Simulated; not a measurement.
# BrGaH2O2: one molecule under many settings

Aim: run BrGaH2O2 under a spread of inputs, and see what each costs and gives.

Method: the settings change from run to run; program: unnamed code, Gaussian basis.

## (1) The relaxed structure

An earlier PBE0-D4 in a triple-zeta def2 set relaxation fixed the geometry.

SMILES `[OH][Ga]([OH])[Br]`, 6 atoms, charge 0, spin multiplicity 1.

Atoms are counted from 1 here; the program's logs count them from 0.

Bond lengths: O1–Ga2 1.774 Å, O1–H5 0.960 Å, Ga2–O3 1.767 Å, Ga2–Br4 2.265 Å, O3–H6 0.961 Å. Angles: Ga2–O1–H5 113.7°, O1–Ga2–O3 119.0°, O1–Ga2–Br4 121.8°, O3–Ga2–Br4 119.2°, Ga2–O3–H6 112.4°.

## (2) B3LYP5/cc-pVDZ

Set apart from the defaults: charge +1, multiplicity 2.

in.yaml

```yaml
crystal:
  periodic: [false, false, false]
  atoms:
    - {symbol: O, position_ang: [-0.234449, 1.469746, -0.198379]}
    - {symbol: Ga, position_ang: [-0.090418, -0.296216, -0.120179]}
    - {symbol: O, position_ang: [1.046309, -1.012314, 1.028028]}
    - {symbol: Br, position_ang: [-1.322107, -1.653818, -1.449856]}
    - {symbol: H, position_ang: [-0.872355, 1.776904, -0.846796]}
    - {symbol: H, position_ang: [1.515019, -0.348202, 1.540882]}
basis:
  gaussian: {orbitals: cc-pVDZ}
total_charge: 1
magnetization: {spin_polarized: true, initial_magnetization: 1}
hamiltonian: {xc: {name: B3LYP5}}
output: {forces: true}
```

Launch:

```console
> dft run in.yaml --threads 4 --pin off --events-out ev --progress --plain --max-ram 10444MiB
```

Standard output:

```text
Functional definition: B3LYP5
  name "B3LYP5"
  cite "Stephens, Devlin, Chabalowski & Frisch, J. Phys. Chem. 98, 11623 (1994) doi:10.1021/j100096a001"
  cite "Becke, Phys. Rev. A 38, 3098 (1988) doi:10.1103/PhysRevA.38.3098"
  cite "Lee, Yang & Parr, Phys. Rev. B 37, 785 (1988) doi:10.1103/PhysRevB.37.785"
  cite "Vosko, Wilk & Nusair, Can. J. Phys. 58, 1200 (1980) doi:10.1139/p80-159"
  parameter a0 = 0.2
  parameter ax = 0.72
  parameter ac = 0.81
  exchange = (1 - a0 - ax)*slater_x + ax*b88_x + a0*exact_x
  correlation = (1 - ac)*vwn5_c + ac*lyp_c
978 factors; integrals over basis functions are off by at most 8.3e-4 eV
mean field evaluation 1: about -126512.6639 eV, gradient 7.6e1 eV
mean field evaluation 2: about -126346.5289 eV, gradient 1.8e2 eV
mean field evaluation 4: about -126524.7848 eV, gradient 4.2e1 eV
mean field evaluation 8: about -126534.2452 eV, gradient 8.4e0 eV
mean field evaluation 16: about -126534.8355 eV, gradient 2.4e0 eV
mean field evaluation 32: about -126534.8102 eV, gradient 1.5e0 eV
mean field evaluation 64: about -126534.7579 eV, gradient 8.6e-1 eV
mean field evaluation 96: about -126534.6723 eV, gradient 2.8e0 eV
mean field -126534.87405928 eV, -4650.0708532603 hartree, gradient 3.0e-6 eV, S^2 0.758942; 16 other end points of the search recorded, 0 dependent functions left out
the calculation of the forces begins
reference -126534.87428494 eV, -4650.0708615532 hartree; 42, 41 occupied and 50, 51 virtual orbitals, 978 factors
Total energy: -126534.87428494 eV, -4650.0708615532 hartree
Atom 0 at    -0.234449     1.469746    -0.198379 Å, force     0.258050     0.228888     0.424973 eV/Å
Atom 1 at    -0.090418    -0.296216    -0.120179 Å, force     0.047715     0.027951    -0.127909 eV/Å
Atom 2 at     1.046309    -1.012314     1.028028 Å, force     0.155026    -0.892348     0.024433 eV/Å
Atom 3 at    -1.322107    -1.653818    -1.449856 Å, force    -0.491062    -0.518292    -0.426900 eV/Å
Atom 4 at    -0.872355     1.776904    -0.846796 Å, force    -0.506048     0.632086    -0.589661 eV/Å
Atom 5 at     1.515019    -0.348202     1.540882 Å, force     0.536318     0.521715     0.695066 eV/Å
Dipole moment:     0.065417     0.400999     0.051279 e Å
```

It took 13 s on 4 threads of INTEL XEON PLATINUM 8581C at 2.10GHz, shared host; peak memory 0.38 GiB.

Largest force 1.021 eV/Å, ⟨S²⟩ 0.759.

## (3) wB97/aug-cc-pVDZ

Edit in.yaml of step 2 so:

```diff
@@ -10,6 +10,3 @@
 basis:
-  gaussian: {orbitals: cc-pVDZ}
-total_charge: 1
-magnetization: {spin_polarized: true, initial_magnetization: 1}
-hamiltonian: {xc: {name: B3LYP5}}
-output: {forces: true}
+  gaussian: {orbitals: aug-cc-pVDZ}
+hamiltonian: {xc: {name: wB97}}
```

Launched as before.

Standard output:

```text
Functional definition: wB97
  name "wB97"
  cite "Chai & Head-Gordon, J. Chem. Phys. 128, 084106 (2008) doi:10.1063/1.2834918"
  cite "Becke, J. Chem. Phys. 107, 8554 (1997) doi:10.1063/1.475007"
  parameter omega = 0.4/bohr
  parameter cx1 = 1.13116
  parameter cx2 = -2.74915
  parameter cx3 = 12.0900
  parameter cx4 = -5.71642
  parameter css1 = -2.55352
  parameter css2 = 11.8926
  parameter css3 = -26.9452
  parameter css4 = 17.0927
  parameter cos1 = 3.99051
  parameter cos2 = -17.0066
  parameter cos3 = 1.07292
  parameter cos4 = 8.88211
  # The coefficients of nought are those of the uniform gas.
  exchange = spin_sum(e_x_unif_sr(omega)*poly(b97_u_x, 1, cx1, cx2, cx3, cx4)) + exact_x_lr(omega)
  correlation = spin_sum(e_c_pw_same_spin*poly(b97_u_same, 1, css1, css2, css3, css4))
      + integral(e_c_pw_opposite_spin*poly(b97_u_opposite, 1, cos1, cos2, cos3, cos4))
1351 factors; their error is unknown
539 factors; integrals over basis functions are off by at most 2.0e-5 eV
mean field evaluation 1: about -126552.3338 eV, gradient 6.9e1 eV
mean field evaluation 2: about -126548.3042 eV, gradient 8.5e1 eV
mean field evaluation 4: about -126560.8902 eV, gradient 1.2e0 eV
mean field evaluation 8: about -126560.8955 eV, gradient 3.3e-2 eV
mean field evaluation 16: about -126560.8608 eV, gradient 5.5e-5 eV
mean field -126560.86075115 eV, -4651.0258465722 hartree, gradient 5.5e-5 eV, S^2 0.000000; 0 other end points of the search recorded, 0 dependent functions left out
reference -126560.86073633 eV, -4651.0258460275 hartree; 42, 42 occupied and 94, 94 virtual orbitals, 1351 factors
Total energy: -126560.86073633 eV, -4651.0258460275 hartree
```

Run time: 2.8 s. Hardware: 4 threads of INTEL XEON PLATINUM 8581C at 2.10GHz, shared host; peak memory 0.37 GiB.

## (4) CCSD(T)/STO-3G

Set apart from the defaults: correlated electrons set to all, 2 DIIS vectors, the search for lower states set to light.

Edit in.yaml of step 3 so:

```diff
@@ -10,3 +10,5 @@
 basis:
-  gaussian: {orbitals: aug-cc-pVDZ}
-hamiltonian: {xc: {name: wB97}}
+  gaussian: {orbitals: STO-3G}
+hamiltonian: {xc: {name: HF}}
+correlation: {method: ccsd_t, electrons: all, diis_vectors: 2}
+scf: {lower_state_search: light}
```

Launched as before.

Standard output:

```text
Functional definition: HF
  name "HF"
  cite "Fock, Z. Phys. 61, 126 (1930) doi:10.1007/BF01340294"
  parent pbe
  exchange = exact_x
  correlation = 0
532 factors; integrals over basis functions are off by at most 8.2e-5 eV
mean field evaluation 1: about -125019.0567 eV, gradient 2.9e1 eV
mean field evaluation 2: about -125019.1201 eV, gradient 2.9e1 eV
mean field evaluation 4: about -125022.3336 eV, gradient 1.8e0 eV
mean field evaluation 8: about -125022.3528 eV, gradient 6.9e-2 eV
mean field evaluation 16: about -125022.2597 eV, gradient 3.2e-1 eV
mean field -125022.35284016 eV, -4594.4867236814 hartree, gradient 9.0e-7 eV, S^2 0.000000; 0 other end points of the search recorded, 0 dependent functions left out
reference -125022.35284016 eV, -4594.4867236814 hartree; 42, 42 occupied and 6, 6 virtual orbitals, 532 factors
second order -3.73162938 eV of doubles, -0.00000000 eV of singles
cycle   1  -3.86116712 eV  change   -1.3e-1 eV  update   1.5e-1
cycle   2  -4.30065940 eV  change   -4.4e-1 eV  update   5.9e-2
cycle   3  -4.47470875 eV  change   -1.7e-1 eV  update   4.7e-2
cycle   4  -4.52807934 eV  change   -5.3e-2 eV  update   2.0e-2
cycle   5  -4.54013167 eV  change   -1.2e-2 eV  update   1.2e-2
cycle   6  -4.54941276 eV  change   -9.3e-3 eV  update   7.2e-3
cycle   7  -4.55032483 eV  change   -9.1e-4 eV  update   4.2e-3
cycle   8  -4.55032937 eV  change   -4.5e-6 eV  update   2.3e-3
cycle   9  -4.54874813 eV  change    1.6e-3 eV  update   1.3e-3
cycle  10  -4.54811569 eV  change    6.3e-4 eV  update   8.5e-4
cycle  11  -4.54750059 eV  change    6.2e-4 eV  update   5.5e-4
cycle  12  -4.54666202 eV  change    8.4e-4 eV  update   4.0e-4
cycle  13  -4.54621389 eV  change    4.5e-4 eV  update   2.8e-4
cycle  14  -4.54594397 eV  change    2.7e-4 eV  update   1.9e-4
cycle  15  -4.54573614 eV  change    2.1e-4 eV  update   1.3e-4
cycle  16  -4.54569584 eV  change    4.0e-5 eV  update   7.0e-5
cycle  17  -4.54573512 eV  change   -3.9e-5 eV  update   4.0e-5
cycle  18  -4.54575047 eV  change   -1.5e-5 eV  update   2.6e-5
cycle  19  -4.54576573 eV  change   -1.5e-5 eV  update   1.7e-5
perturbative correction -0.51352422 eV, -0.0188716670 hartree
Total energy: -125027.41213011 eV, -4594.6726491577 hartree
```

It took 1.3 s on 4 threads of INTEL XEON PLATINUM 8581C at 2.10GHz, shared host.

T1 0.022.

## (5) revPBE/aug-pcseg-2

This run has a point charge of 0.50 e beside it, D3(BJ) dispersion, high accuracy.

Edit in.yaml of step 4 so:

```diff
@@ -10,5 +10,5 @@
 basis:
-  gaussian: {orbitals: STO-3G}
-hamiltonian: {xc: {name: HF}}
-correlation: {method: ccsd_t, electrons: all, diis_vectors: 2}
-scf: {lower_state_search: light}
+  gaussian: {orbitals: aug-pcseg-2, point_charges: [{charge: 0.50, position_ang: [6.457, -0.026, -0.001]}]}
+hamiltonian: {xc: {name: revPBE}, dispersion: d3bj}
+accuracy: high
+output: {forces: true}
```

Launched as before.

Standard output:

```text
Functional definition: revPBE
  name "revPBE"
  cite "Zhang & Yang, Phys. Rev. Lett. 80, 890 (1998) doi:10.1103/PhysRevLett.80.890"
  cite "Perdew, Burke & Ernzerhof, Phys. Rev. Lett. 77, 3865 (1996) doi:10.1103/PhysRevLett.77.3865"
  parameter kappa = 1.245
  parameter beta = 0.06672455060314922
  exchange = pbe_x(kappa = kappa, mu = beta*pi^2/3)
  correlation = pbe_c(beta = beta)
3791 factors; integrals over basis functions are off by at most 4.2e-9 eV
mean field evaluation 1: about -126531.9816 eV, gradient 9.8e1 eV
mean field evaluation 2: about -126374.4568 eV, gradient 2.4e2 eV
mean field evaluation 4: about -126545.6650 eV, gradient 3.2e1 eV
mean field evaluation 8: about -126547.5554 eV, gradient 4.5e-1 eV
mean field evaluation 16: about -126547.5539 eV, gradient 4.0e-5 eV
mean field -126547.55385287 eV, -4650.5368270802 hartree, gradient 6.6e-8 eV, S^2 0.000000; 0 other end points of the search recorded, 0 dependent functions left out
the calculation of the forces begins
reference -126547.55386037 eV, -4650.5368273557 hartree; 42, 42 occupied and 214, 214 virtual orbitals, 3791 factors
Total energy: -126547.78728213 eV, -4650.5454054473 hartree
Atom 0 at    -0.234449     1.469746    -0.198379 Å, force     0.354216     0.580281     0.323002 eV/Å
Atom 1 at    -0.090418    -0.296216    -0.120179 Å, force    -0.433920    -0.169173    -0.321500 eV/Å
Atom 2 at     1.046309    -1.012314     1.028028 Å, force     0.432824    -0.627554     0.251544 eV/Å
Atom 3 at    -1.322107    -1.653818    -1.449856 Å, force    -0.174004    -0.240011    -0.213478 eV/Å
Atom 4 at    -0.872355     1.776904    -0.846796 Å, force    -0.333370     0.138598    -0.322831 eV/Å
Atom 5 at     1.515019    -0.348202     1.540882 Å, force     0.152080     0.327414     0.286056 eV/Å
Dipole moment:    -0.113343     0.273355    -0.033819 e Å
```

Wall time 15 s (4 threads of INTEL XEON PLATINUM 8581C at 2.10GHz, shared host); peak memory 1.6 GiB.

Largest force 0.803 eV/Å, dipole 1.43 D.

## (6) wPBEh/cc-pVDZ

Set apart from the defaults: charge +1, multiplicity 2, a grid of angular degree 47.

Edit in.yaml of step 5 so:

```diff
@@ -10,5 +10,5 @@
 basis:
-  gaussian: {orbitals: aug-pcseg-2, point_charges: [{charge: 0.50, position_ang: [6.457, -0.026, -0.001]}]}
-hamiltonian: {xc: {name: revPBE}, dispersion: d3bj}
-accuracy: high
-output: {forces: true}
+  gaussian: {orbitals: cc-pVDZ, final_grid: {core_spheres: 20, valence_spheres: 16, degree: 47}}
+total_charge: 1
+magnetization: {spin_polarized: true, initial_magnetization: 1}
+hamiltonian: {xc: {name: wPBEh}}
```

Launched as before.

Standard output:

```text
Functional definition: wPBEh
  name "wPBEh"
  cite "Heyd, Scuseria & Ernzerhof, J. Chem. Phys. 118, 8207 (2003) doi:10.1063/1.1564060"
  cite "Krukau, Vydrov, Izmaylov & Scuseria, J. Chem. Phys. 125, 224106 (2006) doi:10.1063/1.2404663"
  cite "Heyd & Scuseria, J. Chem. Phys. 120, 7274 (2004) doi:10.1063/1.1668634"
  cite "Ernzerhof & Perdew, J. Chem. Phys. 109, 3313 (1998) doi:10.1063/1.476928"
  cite "Perdew, Burke & Ernzerhof, Phys. Rev. Lett. 77, 3865 (1996) doi:10.1103/PhysRevLett.77.3865"
  parent pbe
  parameter a = 0.25
  parameter omega = 0.11/bohr
  exchange = wpbe_x - a*pbe_x_sr(omega) + a*exact_x_sr(omega)
  correlation = pbe_c
978 factors; integrals over basis functions are off by at most 8.3e-4 eV
71 factors; integrals over basis functions are off by at most 3.1e-7 eV
mean field evaluation 1: about -126501.5115 eV, gradient 7.3e1 eV
mean field evaluation 2: about -126341.9499 eV, gradient 1.7e2 eV
mean field evaluation 4: about -126512.4365 eV, gradient 4.1e1 eV
mean field evaluation 8: about -126520.9030 eV, gradient 1.2e1 eV
mean field evaluation 16: about -126522.1927 eV, gradient 4.0e-2 eV
mean field evaluation 32: about -126521.2506 eV, gradient 5.0e0 eV
mean field evaluation 64: about -126522.1774 eV, gradient 9.1e-1 eV
mean field evaluation 96: about -126521.5883 eV, gradient 8.7e0 eV
mean field evaluation 128: about -126522.1273 eV, gradient 2.0e0 eV
mean field -126522.19292883 eV, -4649.6048303118 hartree, gradient 2.3e-6 eV, S^2 0.760508; 18 other end points of the search recorded, 0 dependent functions left out
reference -126522.19296557 eV, -4649.6048316622 hartree; 42, 41 occupied and 50, 51 virtual orbitals, 978 factors
Total energy: -126522.19296557 eV, -4649.6048316622 hartree
```

Wall time 20 s (4 threads of INTEL XEON PLATINUM 8581C at 2.10GHz, shared host); peak memory 0.47 GiB.

⟨S²⟩ 0.761.

[end of part 1 of 2]

Hardware used for the timed runs behind this: 4 threads of AMD EPYC 9R45. The machines were shared with other jobs. The program was a development build.
